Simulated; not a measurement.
# Al₂O₃: a line through an energy map, part 2 of 2

Aim: follow the energy of Al2O3 (R3m, No. 160; 5 atoms in the cell) along one coordinate, c/a of the conventional cell at fixed volume, with the other held at shift of Al1 along [0 0 1] = 0.209 Å.

DFT PBEsol, scalar-relativistic, plane waves, PAW. The steps go on from the part before.

### 8 Point (0.209 Å, 5.743)

input.yaml reads:

```yaml
crystal:
  lattice:
    - [1.5078782493, 0.8705739131, 5.7735195993]
    - [-1.5078782493, 0.8705739131, 5.7735195993]
    - [0.0, -1.7411478263, 5.7735195993]
  atoms:
    - { symbol: Al, position: [0.7949996492, 0.7949996492, 0.7949996492] }
    - { symbol: Al, position: [0.3067220637, 0.3067220637, 0.3067220637] }
    - { symbol: O, position: [0.9717869623, 0.9717869623, 0.9717869623] }
    - { symbol: O, position: [0.4178883852, 0.4178883852, 0.4178883852] }
    - { symbol: O, position: [0.1935353343, 0.1935353343, 0.1935353343] }
basis:
  ecutwfc: 520.0
kpoints:
  mp_grid: { grid: [9, 9, 9] }
hamiltonian:
  xc: pbesol
  pseudopotentials: { kind: paw, paw: { folder: soft_1 } }
scf:
  occupations: { method: gaussian, width: 0.05 }
output:
  forces: true
  stress: true
  eigenvalues: true
  write_density: true
  write_potential: true
  elf: true
  volumetric_format: npy
```

Run with:

```
> dft run input.yaml --threads 1 --pin off --max-ram 2048MiB --backend cpu --events-out ev --progress --plain --runs-dir out
```

Output:

```text
Warning: <dir> the record states the generating functional pbe (its physics header spells it `PBE`), which answers neither for hamiltonian.xc's functional nor for the pbesol family's — results may be inconsistent (PPs are generated against a specific XC)
Warning: <dir> the record states the generating functional pbe (its physics header spells it `PBE`), which answers neither for hamiltonian.xc's functional nor for the pbesol family's — results may be inconsistent (PPs are generated against a specific XC)
Warning: RAYON_NUM_THREADS=1 ignored (pool sized by the plan → 1); use --threads N
basis.fft_grid_basis auto: the FFT boxes are laid along the combinations [[1, -1, 0], [0, 1, 0], [0, -1, 1]] of the cell's own vectors, 3.016, 6.030 and 3.016 Å long. The dense box has 24×45×24 points. Along the cell's own vectors, as sized, it would have 45×45×45, 3.52 times as many. Of the 6 symmetry operations that the crystal satisfies within crystal.symmetry.tolerance (time reversal apart; of a slab, those that keep its plane) the dense box along the cell's own vectors carries 6, and the one as laid loses 4 of those. basis.fft_grid_basis: typed keeps the cell's own vectors: state it where this run's energies or levels are differenced outside the engine with another run's, or held beside a run that keeps those vectors. Those combinations have planes normal to reciprocal vector 3, as the cell's own vectors have. Each planar average written beside output.write_density, output.write_potential has a row for each plane of the box: 24. The volumetric files lie along those combinations, not along the cell's own vectors: a cube or XSF file states them, and fields.json those of NumPy files.
Engine: dft, x86_64-unknown-linux-gnu
Pseudopotentials: kind: paw
Pseudopotential: Al, paw, valence charge 3, recommended cutoff 420 eV (normal), <dir>
Pseudopotential: O, paw, valence charge 6, recommended cutoff 420 eV (normal), <dir>
Functional definition: PBEsol
  exchange = pbesol_x
  correlation = pbesol_c
Crystal: 5 atoms, lattice volume = 45.474 Å³
Basis set: ecut = 520 eV, 1245 PW (Γ), FFT grids on a1−a2, a2, −a2+a3, exchange–correlation on 48×90×48 points (8 copies of the dense FFT grid, shifted against one another)
Bands: 17, of which v1, the nominal top of the filled ones, is band 12 counted from 1 (11 counted from 0)
Symmetry: 6 space group operations
Space group: R3m (ITA 160), of the structure as read, at distance tolerance 3.6e-5 Å
k-points: 85 of 729 (time reversal used)
Non-local potential: Al, projectors of the file, l = 0: 2, l = 1: 2, l = 2: 1
Non-local potential: O, projectors of the file, l = 0: 2, l = 1: 2, l = 2: 1
PAW form: soft (Blöchl's): semilocal exchange-correlation on the pseudo side does not see the compensation charge
PAW frozen core: Al, regenerated for the run's functional, and the local potential with it (the file was generated under x = pbe(κ = 0.804, μ = 0.2195149727645171), c = pbe(β = 0.06672455060314922))
PAW frozen core: O, regenerated for the run's functional, and the local potential with it (the file was generated under x = pbe(κ = 0.804, μ = 0.2195149727645171), c = pbe(β = 0.06672455060314922))
PAW one-centre angular grid: Al, 110 points (default); XC on 64 Gauss nodes
PAW one-centre angular grid: O, 110 points (default); XC on 64 Gauss nodes
Initial density: superposition of atomic densities (chi_scale 0.1, normalization cell, long waves kept (reshape's long-wave potential 0.07 eV rms))
Initial wavefunctions: pseudopotential atomic-orbital guess
Functional: x = pbesol(κ = 0.804, μ = 0.12345679012345678), c = pbesol(β = 0.046)
SCF iter   1: F=—  HF=-2740.454930 eV  |F-HF|=—  |Δ(HF+E_count)|=         —  Δρ=1.23e-1  dr2=6.89e0  ethr=3.10e-3  ⟨swp⟩=6.2  Hψ=8089  notcnv=0
preconditioner: auto → none  [insulator: Δε(μ)=5.122 eV  Ē_g=17.401 eV  σ=0.050 eV  W_gap=1.00  n_scr=10 (ndim 8)  ℏωp=27.0 eV  f_vac=0.000  D(μ)=0.00/eV (n_scr^D=0)  ε∞_Penn≈3.4]
SCF iter   2: F=—  HF=-2738.529509 eV  |F-HF|=—  |Δ(HF+E_count)|=    1.93e0  Δρ=3.36e-2  dr2=3.44e-1  ethr=3.10e-3  ⟨swp⟩=2.6  Hψ=3575  notcnv=0  defer=85
SCF iter   3: F=—  HF=-2738.457315 eV  |F-HF|=—  |Δ(HF+E_count)|=   7.22e-2  Δρ=1.24e-2  dr2=4.25e-2  ethr=1.43e-3  ⟨swp⟩=2.0  Hψ=1681  notcnv=0  defer=85
SCF iter   4: F=—  HF=-2738.452914 eV  |F-HF|=—  |Δ(HF+E_count)|=   4.40e-3  Δρ=1.25e-3  dr2=5.44e-4  ethr=1.77e-4  ⟨swp⟩=3.0  Hψ=2599  notcnv=0  defer=85
SCF iter   5: F=—  HF=-2738.452777 eV  |F-HF|=—  |Δ(HF+E_count)|=   1.36e-4  Δρ=3.59e-4  dr2=2.56e-5  ethr=2.27e-6  ⟨swp⟩=2.0  Hψ=2137  notcnv=0  defer=85
SCF iter   6: F=—  HF=-2738.452795 eV  |F-HF|=—  |Δ(HF+E_count)|=   1.80e-5  Δρ=7.25e-5  dr2=1.41e-6  ethr=1.07e-7  ⟨swp⟩=2.5  Hψ=2357  notcnv=0  defer=85
SCF iter   7: F=-2738.452795 eV  HF=-2738.452795 eV  |F-HF|=3.06e-8  |Δ(HF+E_count)|=   2.46e-7  Δρ=1.47e-5  dr2=5.11e-8  ethr=4.17e-10  ⟨swp⟩=13.6  Hψ=11860  notcnv=0
SCF 1 converged in 7 iterations: F = -2738.452795 eV  dr2 = 5.11e-8
SCF converged after 7 iterations
Free energy (F): -2738.452795 eV
Harris-Foulkes:  -2738.452795 eV  (|F-HF|=3.06e-8)
Internal energy: -2738.452795 eV  (E = F + TS)
E sigma→0 (E₀):  -2738.452795 eV
Fermi energy:    9.480587 eV
--- Per-component energies (eV) ---
  E_band       = 13.711758
  E_kinetic    = 565.577139
  E_local      = -1026.266247  (includes V_loc(G=0)·N_el)
  E_nonlocal   = 177.521314
  E_hartree    = 386.457959
  E_xc         = -291.418943
  E_vxc        = -336.921771  (∫ρ·V_xc dr)
  E_paw        = -1386.227640  (= ΣΔE_a)
  E_vpaw       = -139.109690  (= ΣTr[D̂ρ^β])
  E_aug_tail   = 0.000641  (compensation charges beyond the density's cutoff)
  E_ewald      = -1164.241160
  E_core_change = 0.144142  (= ΣΔE_core)
  E_smearing   = -0.000000  (= −TS)
  E_closure    = 0.000000  (closes the sum)
  Σ components = -2738.452795   (vs F -2738.452795, Δ=0.00e0)
--- Forces (eV/Å), atoms counted from 1 ---
  atom   1  Al     0.00000000    -0.00000000     4.38753472
  atom   2  Al     0.00000000     0.00000000    -2.19334377
  atom   3  O     -0.00000000    -0.00000000     0.86361471
  atom   4  O      0.00000000     0.00000000    -1.65102836
  atom   5  O      0.00000000     0.00000000    -1.40673301
  max |Σ_I F_I| component: 4.43e-5 eV/Å
--- Stress (GPa, compression-positive) ---
        2.659994       0.000000       0.000000
        0.000000       2.659994       0.000000
        0.000000       0.000000      -0.993691
  P = ⅓ Tr σ = 1.4421 GPa (14.421 kbar)
--- Band table (eV; the first three rows and the last of 85) ---
  k-point 0: bands = ["-12.3734", "-10.8631", "-8.5534", "2.1572", "3.3627", "3.6479", "3.6479", "4.6150", "4.6150", "7.5641", "7.5641", "7.6443", "11.3169", "14.8477", "15.6930", "19.8576", "19.8576"]
  k-point 1: bands = ["-12.2473", "-10.8058", "-8.4910", "1.9654", "2.9048", "3.5549", "3.7252", "4.5415", "4.5417", "7.0812", "7.5183", "7.5226", "11.9845", "15.1916", "15.9979", "19.0251", "19.6808"]
  k-point 2: bands = ["-11.8988", "-10.6637", "-8.3391", "1.3622", "2.1908", "3.3346", "3.4492", "4.3581", "4.5327", "6.3753", "7.1978", "7.4029", "13.1208", "15.6407", "16.5967", "18.1018", "19.3205"]
  k-point 84: bands = ["-12.0638", "-11.1621", "-8.2652", "1.5022", "3.1149", "3.5293", "3.9159", "4.5839", "5.1892", "6.2738", "7.4139", "7.5010", "12.8457", "14.2459", "15.9059", "19.1396", "19.8310"]
```

It took 5.7 s on 1 thread of Intel Xeon 6975P-C (Granite Rapids), shared host; peak memory 0.44 GiB.

The maps below are laid out on this run's own conventional cell (a, b, c = 3.016, 3.016, 17.321 Å).

Density in a lattice plane of the grid's cell (edges 3.02 and 17.32 Å, at 0.000 of the third edge), which holds Al and O.

Values in e/Å³, 12 rows by 6 columns:
```
0.39 0.24 0.14 0.14 0.14 0.24
0.10 0.17 0.30 0.37 0.30 0.17
0.10 0.18 0.37 0.53 0.37 0.18
0.06 0.11 0.29 0.47 0.29 0.11
0.03 0.06 0.14 0.20 0.14 0.06
0.08 0.12 0.30 0.50 0.30 0.12
8.43 2.98 0.39 0.13 0.39 2.98
0.10 0.15 0.29 0.36 0.28 0.15
0.56 0.33 0.14 0.11 0.14 0.33
3.34 1.39 0.31 0.14 0.31 1.39
0.06 0.11 0.37 0.69 0.37 0.11
3.23 1.30 0.30 0.13 0.30 1.30
```
Columns run along the first of these edges and rows up along the second, over one cell in 6 and 12 even steps from the bottom left corner. Atoms in the plane (fractional): Al at (0.00, 0.80), Al at (0.00, 0.31), O at (0.00, 0.97), O at (0.00, 0.42), O at (0.00, 0.19).

ELF in the same plane.

Values, 12 rows by 6 columns:
```
0.55 0.30 0.09 0.18 0.09 0.30
0.04 0.27 0.49 0.50 0.49 0.26
0.05 0.28 0.60 0.65 0.60 0.28
0.04 0.12 0.44 0.61 0.44 0.12
0.02 0.04 0.09 0.11 0.09 0.04
0.04 0.08 0.49 0.79 0.49 0.08
0.28 0.78 0.58 0.09 0.58 0.78
0.02 0.06 0.44 0.60 0.44 0.06
0.79 0.46 0.09 0.11 0.09 0.46
0.74 0.81 0.49 0.10 0.49 0.81
0.02 0.10 0.59 0.81 0.59 0.10
0.80 0.81 0.44 0.07 0.44 0.80
```
Columns run along the first of these edges and rows up along the second, over one cell in 6 and 12 even steps from the bottom left corner. Atoms in the plane (fractional): Al at (0.00, 0.80), Al at (0.00, 0.31), O at (0.00, 0.97), O at (0.00, 0.42), O at (0.00, 0.19).

Both are smooth fields of the valence electrons: close to the nuclei they are not physical.

Outside the cores ELF peaks at 0.87 on the O–Al line, 0.7 Å from O; 0.86 in the shell around O, 0.6 Å from O.

That is 93 meV/atom from the zero.

### 9 The run at (0.209 Å, 5.858)

input.yaml: that of step 8 with these lines changed.

```diff
@@ -2,5 +2,5 @@
   lattice:
-    - [1.5078782493, 0.8705739131, 5.7735195993]
-    - [-1.5078782493, 0.8705739131, 5.7735195993]
-    - [0.0, -1.7411478263, 5.7735195993]
+    - [1.4979595547, 0.8648473521, 5.8502311089]
+    - [-1.4979595547, 0.8648473521, 5.8502311089]
+    - [0.0, -1.7296947043, 5.8502311089]
   atoms:
@@ -24,5 +24 @@
   eigenvalues: true
-  write_density: true
-  write_potential: true
-  elf: true
-  volumetric_format: npy
```

Run with:

```
> dft run input.yaml --threads 1 --pin off --max-ram 2048MiB --backend cpu --events-out ev --progress --plain --runs-dir out
```

Output, cut to the lines that bear on the results:

```text
Warning: <dir> the record states the generating functional pbe (its physics header spells it `PBE`), which answers neither for hamiltonian.xc's functional nor for the pbesol family's — results may be inconsistent (PPs are generated against a specific XC)
[...]
Warning: RAYON_NUM_THREADS=1 ignored (pool sized by the plan → 1); use --threads N
[...]
Pseudopotentials: kind: paw
Pseudopotential: Al, paw, valence charge 3, recommended cutoff 420 eV (normal), <dir>
Pseudopotential: O, paw, valence charge 6, recommended cutoff 420 eV (normal), <dir>
Functional definition: PBEsol
[...]
Crystal: 5 atoms, lattice volume = 45.474 Å³
Basis set: ecut = 520 eV, 1233 PW (Γ), FFT grids on a1−a3, a2−a3, a3, exchange–correlation on 48×48×96 points (8 copies of the dense FFT grid, shifted against one another)
Bands: 17, of which v1, the nominal top of the filled ones, is band 12 counted from 1 (11 counted from 0)
Symmetry: 6 space group operations
Space group: R3m (ITA 160), of the structure as read, at distance tolerance 3.6e-5 Å
[...]
SCF iter   7: F=-2738.425513 eV  HF=-2738.425513 eV  |F-HF|=3.84e-8  |Δ(HF+E_count)|=   2.92e-7  Δρ=1.55e-5  dr2=6.00e-8  ethr=4.17e-10  ⟨swp⟩=6.3  Hψ=7107  notcnv=0
[...]
SCF converged after 7 iterations
Free energy (F): -2738.425513 eV
[...]
E sigma→0 (E₀):  -2738.425513 eV
Fermi energy:    9.532321 eV
[...]
--- Forces (eV/Å), atoms counted from 1 ---
  atom   1  Al     0.00000000    -0.00000000     4.52808809
  atom   2  Al     0.00000000     0.00000000    -2.18021775
  atom   3  O      0.00000000    -0.00000000     0.86239786
  atom   4  O      0.00000000     0.00000000    -1.81421545
  atom   5  O      0.00000000     0.00000000    -1.39599716
[...]
--- Stress (GPa, compression-positive) ---
        5.786442       0.000000       0.000000
        0.000000       5.786442       0.000000
        0.000000       0.000000      -5.152088
  P = ⅓ Tr σ = 2.1403 GPa (21.403 kbar)
--- Band table (eV; the first three rows and the last of 85) ---
  k-point 0: bands = ["-12.4594", "-11.0055", "-8.5013", "2.1090", "3.2715", "3.4993", "3.4993", "4.6469", "4.6469", "7.6151", "7.7080", "7.7080", "11.3556", "14.8189", "15.7822", "19.9366"]
[...]
```

It took 3.7 s on 1 thread of Intel Xeon 6975P-C (Granite Rapids), shared host; peak memory 0.43 GiB.

On the map this point reads 98 meV/atom.

### 10 The run at (0.209 Å, 5.973)

input.yaml: that of step 9 with these lines changed.

```diff
@@ -2,5 +2,5 @@
   lattice:
-    - [1.4979595547, 0.8648473521, 5.8502311089]
-    - [-1.4979595547, 0.8648473521, 5.8502311089]
-    - [0.0, -1.7296947043, 5.8502311089]
+    - [1.4882922619, 0.859265938, 5.9264790066]
+    - [-1.4882922619, 0.859265938, 5.9264790066]
+    - [0.0, -1.7185318762, 5.9264790065]
   atoms:
```

Run with:

```
> dft run input.yaml --threads 1 --pin off --max-ram 2048MiB --backend cpu --events-out ev --progress --plain --runs-dir out
```

Output, cut to the lines that bear on the results:

```text
[...]
SCF converged after 7 iterations
Free energy (F): -2738.371929 eV
[...]
E sigma→0 (E₀):  -2738.371929 eV
Fermi energy:    9.620807 eV
[...]
--- Forces (eV/Å), atoms counted from 1 ---
  atom   1  Al     0.00000000    -0.00000000     4.66948147
  atom   2  Al     0.00000000     0.00000000    -2.16810749
  atom   3  O      0.00000000    -0.00000000     0.85995464
  atom   4  O     -0.00000000     0.00000000    -1.95177391
  atom   5  O     -0.00000000     0.00000000    -1.40948858
[...]
--- Stress (GPa, compression-positive) ---
        9.076314       0.000000       0.000000
        0.000000       9.076314       0.000000
        0.000000       0.000000      -9.173435
  P = ⅓ Tr σ = 2.9931 GPa (29.931 kbar)
--- Band table (eV; the first three rows and the last of 85) ---
  k-point 0: bands = ["-12.5640", "-11.1346", "-8.4457", "2.0525", "3.1792", "3.3393", "3.3393", "4.6858", "4.6858", "7.5835", "7.8564", "7.8564", "11.3841", "14.7961", "15.8786", "20.0098"]
[...]
```

It took 3.7 s on 1 thread of Intel Xeon 6975P-C (Granite Rapids), shared host; peak memory 0.43 GiB.

Energy on the map's scale: 109 meV/atom.

### 11 Grid point (0.209 Å, 6.088)

input.yaml: that of step 10 with these lines changed.

```diff
@@ -2,5 +2,5 @@
   lattice:
-    - [1.4882922619, 0.859265938, 5.9264790066]
-    - [-1.4882922619, 0.859265938, 5.9264790066]
-    - [0.0, -1.7185318762, 5.9264790065]
+    - [1.4788697911, 0.853825872, 6.0022395256]
+    - [-1.4788697911, 0.853825872, 6.0022395256]
+    - [0.0, -1.707651744, 6.0022395256]
   atoms:
```

Run with:

```
> dft run input.yaml --threads 1 --pin off --max-ram 2048MiB --backend cpu --events-out ev --progress --plain --runs-dir out
```

Output, cut to the lines that bear on the results:

```text
[...]
SCF converged after 7 iterations
Free energy (F): -2738.292955 eV
[...]
E sigma→0 (E₀):  -2738.292955 eV
Fermi energy:    9.705867 eV
[...]
--- Forces (eV/Å), atoms counted from 1 ---
  atom   1  Al     0.00000000    -0.00000000     4.81047140
  atom   2  Al     0.00000000     0.00000000    -2.15639379
  atom   3  O      0.00000000    -0.00000000     0.85660061
  atom   4  O     -0.00000000     0.00000000    -2.06665515
  atom   5  O     -0.00000000     0.00000000    -1.44394973
[...]
--- Stress (GPa, compression-positive) ---
       12.520585       0.000000       0.000000
        0.000000      12.520585       0.000000
        0.000000       0.000000     -13.069018
  P = ⅓ Tr σ = 3.9907 GPa (39.907 kbar)
--- Band table (eV; the first three rows and the last of 85) ---
  k-point 0: bands = ["-12.6887", "-11.2478", "-8.3870", "1.9867", "3.0872", "3.1706", "3.1706", "4.7303", "4.7303", "7.5505", "8.0086", "8.0086", "11.4017", "14.7800", "15.9802", "20.0774"]
[...]
```

Wall time 3.8 s (1 thread of Intel Xeon 6975P-C (Granite Rapids), shared host); peak memory 0.44 GiB.

That is 125 meV/atom from the zero.

### 12 Point (0.209 Å, 6.203)

input.yaml: that of step 11 with these lines changed.

```diff
@@ -2,5 +2,5 @@
   lattice:
-    - [1.4788697911, 0.853825872, 6.0022395256]
-    - [-1.4788697911, 0.853825872, 6.0022395256]
-    - [0.0, -1.707651744, 6.0022395256]
+    - [1.4696893921, 0.8485255662, 6.0774595743]
+    - [-1.4696893921, 0.8485255662, 6.0774595743]
+    - [0.0, -1.6970511324, 6.0774595743]
   atoms:
```

Run with:

```
> dft run input.yaml --threads 1 --pin off --max-ram 2048MiB --backend cpu --events-out ev --progress --plain --runs-dir out
```

Output, cut to the lines that bear on the results:

```text
Warning: <dir> the record states the generating functional pbe (its physics header spells it `PBE`), which answers neither for hamiltonian.xc's functional nor for the pbesol family's — results may be inconsistent (PPs are generated against a specific XC)
[...]
Warning: RAYON_NUM_THREADS=1 ignored (pool sized by the plan → 1); use --threads N
[...]
Pseudopotentials: kind: paw
Pseudopotential: Al, paw, valence charge 3, recommended cutoff 420 eV (normal), <dir>
Pseudopotential: O, paw, valence charge 6, recommended cutoff 420 eV (normal), <dir>
Functional definition: PBEsol
[...]
Crystal: 5 atoms, lattice volume = 45.474 Å³
Basis set: ecut = 520 eV, 1229 PW (Γ), FFT grids on a1−a3, a2−a3, a3, exchange–correlation on 48×48×96 points (8 copies of the dense FFT grid, shifted against one another)
Bands: 17, of which v1, the nominal top of the filled ones, is band 12 counted from 1 (11 counted from 0)
Symmetry: 6 space group operations
Space group: R3m (ITA 160), of the structure as read, at distance tolerance 3.6e-5 Å
[...]
SCF iter   7: F=-2738.189535 eV  HF=-2738.189535 eV  |F-HF|=5.11e-8  |Δ(HF+E_count)|=   3.81e-7  Δρ=1.66e-5  dr2=7.47e-8  ethr=4.17e-10  ⟨swp⟩=3.7  Hψ=6540  notcnv=0
[...]
SCF converged after 7 iterations
Free energy (F): -2738.189535 eV
[...]
E sigma→0 (E₀):  -2738.189535 eV
Fermi energy:    9.787030 eV
[...]
--- Forces (eV/Å), atoms counted from 1 ---
  atom   1  Al     0.00000000     0.00000000     4.94990335
  atom   2  Al     0.00000000    -0.00000000    -2.14458464
  atom   3  O      0.00000000     0.00000000     0.85253982
  atom   4  O      0.00000000    -0.00000000    -2.16133953
  atom   5  O      0.00000000    -0.00000000    -1.49643358
[...]
--- Stress (GPa, compression-positive) ---
       16.107830       0.000000       0.000000
        0.000000      16.107830      -0.000000
        0.000000      -0.000000     -16.846129
  P = ⅓ Tr σ = 5.1232 GPa (51.232 kbar)
--- Band table (eV; the first three rows and the last of 85) ---
  k-point 0: bands = ["-12.8338", "-11.3442", "-8.3256", "1.9109", "2.9950", "2.9950", "2.9968", "4.7793", "4.7793", "7.5166", "8.1641", "8.1641", "11.4084", "14.7713", "16.0849", "20.0421"]
[...]
```

Run time: 3.6 s. Hardware: 1 thread of Intel Xeon 6975P-C (Granite Rapids), shared host; peak memory 0.44 GiB.

That is 145 meV/atom from the zero.

### 13 What came out

This closing draws on all 2 parts.

| c/a of the conventional cell at fixed volume | step | energy (meV/atom) | slope (meV/atom per unit) | pressure (GPa) | band gap on the k-mesh (eV) | largest force on an atom (eV/Å) |
| --- | --- | --- | --- | --- | --- | --- |
| 5.284 | 3 | 128 | −183 | 0.43 | 3.35 | 3.86 |
| 5.399 | 5 | 110 | −127 | 0.39 | 3.43 | 3.98 |
| 5.514 | 6 | 98 | −75 | 0.56 | 3.52 | 4.11 |
| 5.628 | 7 | 93 | −24 | 0.91 | 3.60 | 4.25 |
| 5.743 | 8 | 93 | 24 | 1.44 | 3.67 | 4.39 |
| 5.858 | 9 | 98 | 71 | 2.14 | 3.65 | 4.53 |
| 5.973 | 10 | 109 | 116 | 2.99 | 3.53 | 4.67 |
| 6.088 | 11 | 125 | 159 | 3.99 | 3.39 | 4.81 |
| 6.203 | 12 | 145 | 201 | 5.12 | 3.24 | 4.95 |

Energies count from the relaxed crystal. Slopes come from the forces (and the stress, where the cell changes), not from differences of energies.

| run | outcome |
| --- | --- |
| step 4, run with mp_grid.shift [0.5, 0.5, 0.5], chi_scale 0.3 (against step 3) | 0.0 meV/atom; the gap on the mesh goes from 3.35 to 3.43 eV |

What this shows: The lowest point of the line is at 5.628, 93 meV/atom from the zero. Energies and slopes round the minimum, fitted together, put the minimum at 5.6859, with a curvature of about 420 meV/atom per (unit)². The highest point computed, at 6.203, lies 53 meV/atom above the lowest. This is one cut through a surface in two coordinates; the map's lowest point lies off it. With the other coordinates free, the energies away from the reference would be the same or lower.

These are semilocal Kohn-Sham gaps, which aren't the measured quantity. Such gaps usually fall short of the measured ones.
